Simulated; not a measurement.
Input of a run:

File input.yaml:

```yaml
crystal:
  lattice:
    - [1.5320962146, 0.8845561619, 5.0567002039]
    - [-1.5320962146, 0.8845561619, 5.0567002039]
    - [0.0, -1.7691123239, 5.0567002039]
  atoms:
    - { symbol: Mo, position: [0.5, 0.5, 0.5] }
    - { symbol: Ti, position: [0.0, 0.0, 0.0] }
    - { symbol: C, position: [0.25147, 0.25147, 0.25147] }
    - { symbol: C, position: [0.74853, 0.74853, 0.74853] }
hamiltonian:
  xc: pbesol
  pseudopotentials: { kind: paw }
  hubbard:
    sites:
      - { species: Mo, l: d, u_eff: 8.0 }
      - { species: Ti, l: d, u_eff: 8.0 }
kpoints:
  mp_grid: { grid: [10, 10, 10] }
scf:
  occupations: { method: fermi_dirac, width: 0.05 }
  n_extra_bands: 10
output:
  forces: true
  stress: true
  eigenvalues: true
  dos: { projected: true, de: 0.05, nscf_kmesh: { grid: [15, 15, 15] } }
```

Potentials or basis: built-in PAW.

Command:

```console
$ dft run input.yaml --threads 2 --pin off --max-ram 5632MiB --backend cpu --events-out ev --progress --plain --runs-dir out
```

Q: Predict the band gap on the k mesh.

A: None (metal or under the smearing width).

Q: Predict the largest force.

A: 0.037 eV/Å.

Q: Estimate the density of states at the Fermi level.

A: 1.32 states/eV per cell.

Q: Estimate the pressure.

A: -0.5 GPa.

Forces in eV/Å, atoms in the order of the input:
```
Mo   0.000  0.000  0.000
Ti   0.000  0.000  0.000
C    0.000  0.000 -0.037
C    0.000  0.000  0.037
```

Caveat: U without spin polarisation on a metal has little footing; the PAW data sets come from PBE, with cores solved anew for the run's functional, which leaves a small shift of forces and pressure; the U is typed as a test and isn't derived for this compound; the density of states is complete only up to the lowest level of the last band computed.

Time and hardware: the run behind this (4 atoms in its input) took 14 s on 2 threads of Arm Neoverse V2, with a peak memory of 0.6 GiB. The host was shared, so the time is rough. The program was a development build.
